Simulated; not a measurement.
**Ni(dadMe)Me2 (C₆H₁₄N₂Ni): a spread of methods and bases**

Aim: run Ni(dadMe)Me2 (C₆H₁₄N₂Ni) under a spread of inputs, and see what each costs and gives.

Program: an electronic-structure code, Gaussian basis. Level of theory: the settings change from run to run. These are calculated values, not measurements.

### Step 1. The molecule

The structure was relaxed beforehand with PBE-D4/def2-SVP.

23 atoms, charge 0, spin multiplicity 1.

Atoms are counted from 1 here; the program's logs count them from 0.

Bond lengths: Ni1–N2 1.946 Å, Ni1–N6 1.952 Å, Ni1–C16 1.920 Å, Ni1–C20 1.921 Å, N2–C3 1.448 Å, N2–C4 1.316 Å, C3–H8 1.109 Å, C3–H9 1.111 Å, C3–H10 1.109 Å, C4–C5 1.437 Å, C4–H11 1.107 Å, C5–N6 1.315 Å, C5–H12 1.106 Å, N6–C7 1.448 Å, C7–H13 1.111 Å, C7–H14 1.110 Å, C7–H15 1.108 Å, C16–H17 1.113 Å and more. Angles: N2–Ni1–N6 81.9°, N2–Ni1–C16 168.0°, N2–Ni1–C20 95.9°, N6–Ni1–C16 95.2°, N6–Ni1–C20 171.5°, C16–Ni1–C20 88.6°, Ni1–N2–C3 127.0°, Ni1–N2–C4 113.9°, C3–N2–C4 118.5°, N2–C3–H8 109.5°, N2–C3–H9 112.6°, N2–C3–H10 109.9°, H8–C3–H9 109.1°, H8–C3–H10 106.2°, H9–C3–H10 109.2°, N2–C4–C5 115.0°, N2–C4–H11 122.6°, C5–C4–H11 122.4° and more.

### Step 2. B2PLYP/6-31G*

This run has multiplicity 3, atoms shaken by 0.15 Å.

in.yaml reads:

```yaml
crystal:
  periodic: [false, false, false]
  atoms:
    - {symbol: Ni, position_ang: [-0.433292, -0.408939, 0.157334]}
    - {symbol: N, position_ang: [1.431445, -0.176851, -0.077341]}
    - {symbol: C, position_ang: [2.383923, -1.385507, 0.317616]}
    - {symbol: C, position_ang: [1.764328, 0.838090, 0.123918]}
    - {symbol: C, position_ang: [0.749788, 1.584288, 0.063622]}
    - {symbol: N, position_ang: [-0.559791, 1.490766, -0.017925]}
    - {symbol: C, position_ang: [-1.303957, 2.553767, -0.118843]}
    - {symbol: H, position_ang: [2.016115, -1.767923, 0.980923]}
    - {symbol: H, position_ang: [3.577724, -0.913791, 0.178747]}
    - {symbol: H, position_ang: [2.293985, -2.178689, -0.894122]}
    - {symbol: H, position_ang: [3.195177, 1.325122, 0.051602]}
    - {symbol: H, position_ang: [1.283712, 2.775189, 0.002056]}
    - {symbol: H, position_ang: [-1.086982, 3.433987, -0.093162]}
    - {symbol: H, position_ang: [-1.764732, 2.248816, -1.059872]}
    - {symbol: H, position_ang: [-2.004096, 2.399038, 0.636439]}
    - {symbol: C, position_ang: [-2.416654, -0.288333, 0.498807]}
    - {symbol: H, position_ang: [-2.427676, 0.122670, 1.112990]}
    - {symbol: H, position_ang: [-2.695538, -1.530480, 0.666417]}
    - {symbol: H, position_ang: [-2.945156, -0.244043, -0.323105]}
    - {symbol: C, position_ang: [-0.256430, -2.265964, -0.264908]}
    - {symbol: H, position_ang: [0.027994, -2.617822, -1.379650]}
    - {symbol: H, position_ang: [-1.384384, -3.095490, -0.849257]}
    - {symbol: H, position_ang: [-0.165378, -2.815918, 0.765228]}
basis:
  gaussian: {orbitals: "6-31G*"}
magnetization: {spin_polarized: true, initial_magnetization: 2}
hamiltonian: {xc: {name: B2PLYP}}
scf: {omitted_lower_state_checks: [starts]}
```

Started as:

```
$ dft run in.yaml --threads 4 --pin off --events-out ev --progress --plain --max-ram 9574MiB
```

The log of the run:

```text
Functional definition: B2PLYP
  name "B2PLYP"
  cite "Grimme, J. Chem. Phys. 124, 034108 (2006) doi:10.1063/1.2148954"
  cite "Becke, Phys. Rev. A 38, 3098 (1988) doi:10.1103/PhysRevA.38.3098"
  cite "Lee, Yang & Parr, Phys. Rev. B 37, 785 (1988) doi:10.1103/PhysRevB.37.785"
  parameter a = 0.53
  parameter c = 0.27
  exchange = (1 - a)*b88_x + a*exact_x
  correlation = (1 - c)*lyp_c + c*(mp2_os + mp2_ss)
these checks for a lower state are left out or cut short: starts
1919 factors; integrals over basis functions are off by at most 1.2e-3 eV
mean field evaluation 1: about -50383.2349 eV, gradient 7.7e1 eV
mean field evaluation 2: about -50383.3595 eV, gradient 7.7e1 eV
mean field evaluation 4: about -50386.0828 eV, gradient 8.4e1 eV
mean field evaluation 8: about -50408.9606 eV, gradient 5.9e0 eV
mean field evaluation 16: about -50410.9590 eV, gradient 8.4e0 eV
mean field -50411.63150264 eV, -1852.5932874908 hartree, gradient 2.2e-6 eV, S^2 2.407314; 0 other end points of the search recorded, 0 dependent functions left out
13 core orbitals not correlated: weight in the atoms' cores, before any rotation towards them, 1.000 or more for the frozen orbitals, at most 0.000 for the correlated occupied ones
reference -50411.63171447 eV, -1852.5932952754 hartree; 34, 32 occupied and 137, 139 virtual orbitals, 1919 factors
second order -52.03376332 eV of doubles, -0.00000000 eV of singles
Total energy: -50425.68083056 eV, -1853.1095907691 hartree
Checks for a lower state left out: starts
```

Wall time 19 s (4 threads of Intel Xeon 6975P-C, shared host); peak memory 1 GiB.

⟨S²⟩ 2.407. The spin excess of 0.41 shows a contaminated determinant.

### Step 3. CAM-B3LYP/def2-SVP

This run has charge -1, multiplicity 2, finite nuclei, high accuracy.

in.yaml reads:

```yaml
crystal:
  periodic: [false, false, false]
  atoms:
    - {symbol: Ni, position_ang: [-0.417306, -0.420371, -0.028224]}
    - {symbol: N, position_ang: [1.523578, -0.277177, -0.036623]}
    - {symbol: C, position_ang: [2.477947, -1.362180, 0.057316]}
    - {symbol: C, position_ang: [1.967493, 0.958494, 0.054412]}
    - {symbol: C, position_ang: [0.951963, 1.974188, 0.003292]}
    - {symbol: N, position_ang: [-0.284206, 1.526387, 0.003041]}
    - {symbol: C, position_ang: [-1.370202, 2.474818, -0.126422]}
    - {symbol: H, position_ang: [2.214650, -2.014661, 0.914653]}
    - {symbol: H, position_ang: [3.522575, -1.003552, 0.180525]}
    - {symbol: H, position_ang: [2.415318, -1.999769, -0.847996]}
    - {symbol: H, position_ang: [3.041083, 1.199291, 0.172761]}
    - {symbol: H, position_ang: [1.195064, 3.052505, -0.045698]}
    - {symbol: H, position_ang: [-1.019204, 3.529175, -0.118674]}
    - {symbol: H, position_ang: [-1.913956, 2.284190, -1.075217]}
    - {symbol: H, position_ang: [-2.106728, 2.325001, 0.688169]}
    - {symbol: C, position_ang: [-2.295324, -0.472777, 0.369804]}
    - {symbol: H, position_ang: [-2.470711, 0.229270, 1.215479]}
    - {symbol: H, position_ang: [-2.716071, -1.460122, 0.642876]}
    - {symbol: H, position_ang: [-2.855009, -0.101736, -0.518768]}
    - {symbol: C, position_ang: [-0.477095, -2.315715, -0.333573]}
    - {symbol: H, position_ang: [0.301245, -2.566454, -1.087993]}
    - {symbol: H, position_ang: [-1.448374, -2.707219, -0.695580]}
    - {symbol: H, position_ang: [-0.236722, -2.851567, 0.612459]}
basis:
  gaussian: {orbitals: def2-SVP, nuclear_model: gaussian}
total_charge: -1
magnetization: {spin_polarized: true, initial_magnetization: 1}
hamiltonian: {xc: {name: CAM-B3LYP}}
accuracy: high
output: {forces: true}
```

Launched as before.

The log of the run:

```text
Functional definition: CAM-B3LYP
  name "CAM-B3LYP"
  cite "Yanai, Tew & Handy, Chem. Phys. Lett. 393, 51 (2004) doi:10.1016/j.cplett.2004.06.011"
  cite "Iikura, Tsuneda, Yanai & Hirao, J. Chem. Phys. 115, 3540 (2001) doi:10.1063/1.1383587"
  cite "Becke, Phys. Rev. A 38, 3098 (1988) doi:10.1103/PhysRevA.38.3098"
  cite "Lee, Yang & Parr, Phys. Rev. B 37, 785 (1988) doi:10.1103/PhysRevB.37.785"
  cite "Vosko, Wilk & Nusair, Can. J. Phys. 58, 1200 (1980) doi:10.1139/p80-159"
  parameter alpha = 0.19
  parameter beta = 0.46
  parameter omega = 0.33/bohr
  parameter ac = 0.81
  # Exact exchange under (alpha + beta erf(omega r))/r, Becke's under what is left of 1/r.
  exchange = (1 - alpha - beta)*b88_x + beta*b88_x_sr(omega) + alpha*exact_x + beta*exact_x_lr(omega)
  correlation = (1 - ac)*vwn5_c + ac*lyp_c
5473 factors; integrals over basis functions are off by at most 6.8e-8 eV
826 factors; integrals over basis functions are off by at most 2.3e-9 eV
mean field evaluation 1: about -50450.6287 eV, gradient 3.8e1 eV
mean field evaluation 2: about -50448.6895 eV, gradient 4.9e1 eV
mean field evaluation 4: about -50458.0815 eV, gradient 6.2e0 eV
mean field evaluation 8: about -50458.6618 eV, gradient 8.0e-1 eV
mean field evaluation 16: about -50458.6680 eV, gradient 1.3e-2 eV
mean field evaluation 32: about -50458.6681 eV, gradient 7.9e-5 eV
mean field evaluation 64: about -50458.3714 eV, gradient 1.8e0 eV
mean field -50458.66805887 eV, -1854.3218490498 hartree, gradient 9.4e-8 eV, S^2 0.765793; 6 other end points of the search recorded, 0 dependent functions left out
the calculation of the forces begins
reference -50458.66808869 eV, -1854.3218501457 hartree; 47, 46 occupied and 166, 167 virtual orbitals, 5473 factors
Total energy: -50458.66808869 eV, -1854.3218501457 hartree
Atom 0 at    -0.417306    -0.420371    -0.028224 Å, force    -0.282815    -0.282491     0.126413 eV/Å
Atom 1 at     1.523578    -0.277177    -0.036623 Å, force     0.567104    -1.053827     0.062300 eV/Å
Atom 2 at     2.477947    -1.362180     0.057316 Å, force    -0.527612     0.224781    -0.041569 eV/Å
Atom 3 at     1.967493     0.958494     0.054412 Å, force    -0.694659     1.775309    -0.162609 eV/Å
Atom 4 at     0.951963     1.974188     0.003292 Å, force     1.793999    -0.662007     0.195365 eV/Å
Atom 5 at    -0.284206     1.526387     0.003041 Å, force    -1.099482     0.461562    -0.082688 eV/Å
Atom 6 at    -1.370202     2.474818    -0.126422 Å, force     0.250024    -0.524362    -0.017071 eV/Å
Atom 7 at     2.214650    -2.014661     0.914653 Å, force     0.183042     0.018580    -0.136182 eV/Å
Atom 8 at     3.522575    -1.003552     0.180525 Å, force    -0.125076    -0.062845    -0.026873 eV/Å
Atom 9 at     2.415318    -1.999769    -0.847996 Å, force     0.148682     0.042549     0.178566 eV/Å
Atom 10 at     3.041083     1.199291     0.172761 Å, force    -0.192507    -0.042085    -0.100045 eV/Å
Atom 11 at     1.195064     3.052505    -0.045698 Å, force    -0.043400    -0.184285     0.084692 eV/Å
Atom 12 at    -1.019204     3.529175    -0.118674 Å, force    -0.067968    -0.118051     0.013642 eV/Å
Atom 13 at    -1.913956     2.284190    -1.075217 Å, force    -0.015830     0.184451     0.149747 eV/Å
Atom 14 at    -2.106728     2.325001     0.688169 Å, force     0.084792     0.147013    -0.157207 eV/Å
Atom 15 at    -2.295324    -0.472777     0.369804 Å, force     0.045750     0.277716    -0.105545 eV/Å
Atom 16 at    -2.470711     0.229270     1.215479 Å, force    -0.206294    -0.109755    -0.143732 eV/Å
Atom 17 at    -2.716071    -1.460122     0.642876 Å, force     0.015441     0.164634    -0.015930 eV/Å
Atom 18 at    -2.855009    -0.101736    -0.518768 Å, force    -0.136174    -0.013692     0.227981 eV/Å
Atom 19 at    -0.477095    -2.315715    -0.333573 Å, force     0.260453     0.071337    -0.022742 eV/Å
Atom 20 at     0.301245    -2.566454    -1.087993 Å, force    -0.138725    -0.218908     0.139467 eV/Å
Atom 21 at    -1.448374    -2.707219    -0.695580 Å, force     0.169174     0.002222     0.028987 eV/Å
Atom 22 at    -0.236722    -2.851567     0.612459 Å, force     0.012080    -0.097845    -0.194967 eV/Å
Dipole moment:     0.593450     0.597168    -0.004800 e Å
```

It took 46 s on 4 threads of Intel Xeon 6975P-C, shared host; peak memory 3 GiB.

Largest force 1.922 eV/Å, ⟨S²⟩ 0.766.

### Step 4. r2SCAN50/def2-SVP

Edit in.yaml of step 3 so:

```diff
@@ -27,7 +27,4 @@
 basis:
-  gaussian: {orbitals: def2-SVP, nuclear_model: gaussian}
-total_charge: -1
-magnetization: {spin_polarized: true, initial_magnetization: 1}
-hamiltonian: {xc: {name: CAM-B3LYP}}
-accuracy: high
-output: {forces: true}
+  gaussian: {orbitals: def2-SVP}
+hamiltonian: {xc: {name: r2SCAN50}}
+scf: {omitted_lower_state_checks: [starts]}
```

Launched as before.

The log of the run, shortened:

```text
Functional definition: r2SCAN50
  name "r2SCAN50"
  cite "Bursch, Neugebauer, Ehlert & Grimme, J. Chem. Phys. 156, 134105 (2022) doi:10.1063/5.0086040"
  cite "Furness, Kaplan, Ning, Perdew & Sun, J. Phys. Chem. Lett. 11, 8208 (2020) doi:10.1021/acs.jpclett.0c02405"
  cite "Furness, Kaplan, Ning, Perdew & Sun, J. Phys. Chem. Lett. 11, 9248 (2020) doi:10.1021/acs.jpclett.0c03077"
  parent r2scan
[...]
2708 factors; their error is unknown
[...]
mean field -50448.90744177 eV, -1853.9631529875 hartree, gradient 2.7e-5 eV, S^2 0.000000; 0 other end points of the search recorded, 0 dependent functions left out
reference -50448.90745235 eV, -1853.9631533763 hartree; 46, 46 occupied and 167, 167 virtual orbitals, 2708 factors
Total energy: -50448.90745235 eV, -1853.9631533763 hartree
Checks for a lower state left out: starts
```

It took 7.5 s on 4 threads of Intel Xeon 6975P-C, shared host; peak memory 0.84 GiB.

### Step 5. PBEsol/6-31G*

This run has multiplicity 3, restricted open-shell orbitals.

Edit in.yaml of step 4 so:

```diff
@@ -27,4 +27,5 @@
 basis:
-  gaussian: {orbitals: def2-SVP}
-hamiltonian: {xc: {name: r2SCAN50}}
-scf: {omitted_lower_state_checks: [starts]}
+  gaussian: {orbitals: "6-31G*"}
+magnetization: {spin_polarized: false, initial_magnetization: 2}
+hamiltonian: {xc: {name: PBEsol}}
+output: {forces: true}
```

Launched as before.

The log of the run, shortened:

```text
Functional definition: PBEsol
  name "PBEsol"
  cite "Perdew et al., Phys. Rev. Lett. 100, 136406 (2008) doi:10.1103/PhysRevLett.100.136406"
  cite "Perdew, Burke & Ernzerhof, Phys. Rev. Lett. 77, 3865 (1996) doi:10.1103/PhysRevLett.77.3865"
  parent pbesol
[...]
2341 factors; their error is unknown
[...]
mean field -50374.56135175 eV, -1851.2309845726 hartree, gradient 7.4e-6 eV, S^2 2.000000; 10 other end points of the search recorded, 0 dependent functions left out
[...]
reference -50374.56140063 eV, -1851.2309863692 hartree; 47, 45 occupied and 137, 139 virtual orbitals, 2341 factors
Total energy: -50374.56140063 eV, -1851.2309863692 hartree
Atom 0 at    -0.417306    -0.420371    -0.028224 Å, force     0.343612     0.360624    -0.055134 eV/Å
Atom 1 at     1.523578    -0.277177    -0.036623 Å, force    -0.811108    -2.037882     0.350319 eV/Å
[...]
Atom 13 at    -1.913956     2.284190    -1.075217 Å, force    -0.032302     0.139938     0.010299 eV/Å
Atom 14 at    -2.106728     2.325001     0.688169 Å, force     0.007857     0.103752     0.023419 eV/Å
Atom 15 at    -2.295324    -0.472777     0.369804 Å, force     0.310753    -0.003626     0.144580 eV/Å
Atom 16 at    -2.470711     0.229270     1.215479 Å, force    -0.037190    -0.054847    -0.138960 eV/Å
Atom 17 at    -2.716071    -1.460122     0.642876 Å, force     0.153462     0.082623    -0.014512 eV/Å
Atom 18 at    -2.855009    -0.101736    -0.518768 Å, force     0.137873     0.046701     0.043344 eV/Å
Atom 19 at    -0.477095    -2.315715    -0.333573 Å, force    -0.026399     0.338653    -0.108782 eV/Å
Atom 20 at     0.301245    -2.566454    -1.087993 Å, force    -0.062966    -0.007297     0.116696 eV/Å
Atom 21 at    -1.448374    -2.707219    -0.695580 Å, force     0.093215     0.122013     0.013581 eV/Å
Atom 22 at    -0.236722    -2.851567     0.612459 Å, force     0.062469     0.134530    -0.050235 eV/Å
Dipole moment:     0.258243     0.275324     0.004095 e Å
```

Wall time 17 s (4 threads of Intel Xeon 6975P-C, shared host).

Largest force 2.772 eV/Å, dipole 1.81 D.

### Step 6. All runs side by side

```tsv
level	charge	multiplicity	geometry	functions	energy (eV)	time
B2PLYP/6-31G*	0	3	shaken	184	-50425.681	19 s
CAM-B3LYP/def2-SVP	-1	2	relaxed	213	-50458.668	46 s
r2SCAN50/def2-SVP	0	1	relaxed	213	-50448.907	7.5 s
PBEsol/6-31G*	0	3	relaxed	184	-50374.561	17 s
```

### Step 7. Outcome

| quantity | value |
| --- | --- |
| runs | 4 |
| quickest | r2SCAN50/def2-SVP, 7.5 s |
| slowest | CAM-B3LYP/def2-SVP, 46 s |

The runs differ in state or geometry as well as level, so their energies can't be set against each other. CAM-B3LYP/def2-SVP took 6 times as long as r2SCAN50/def2-SVP. The jobs differ in tasks and options as well as level.
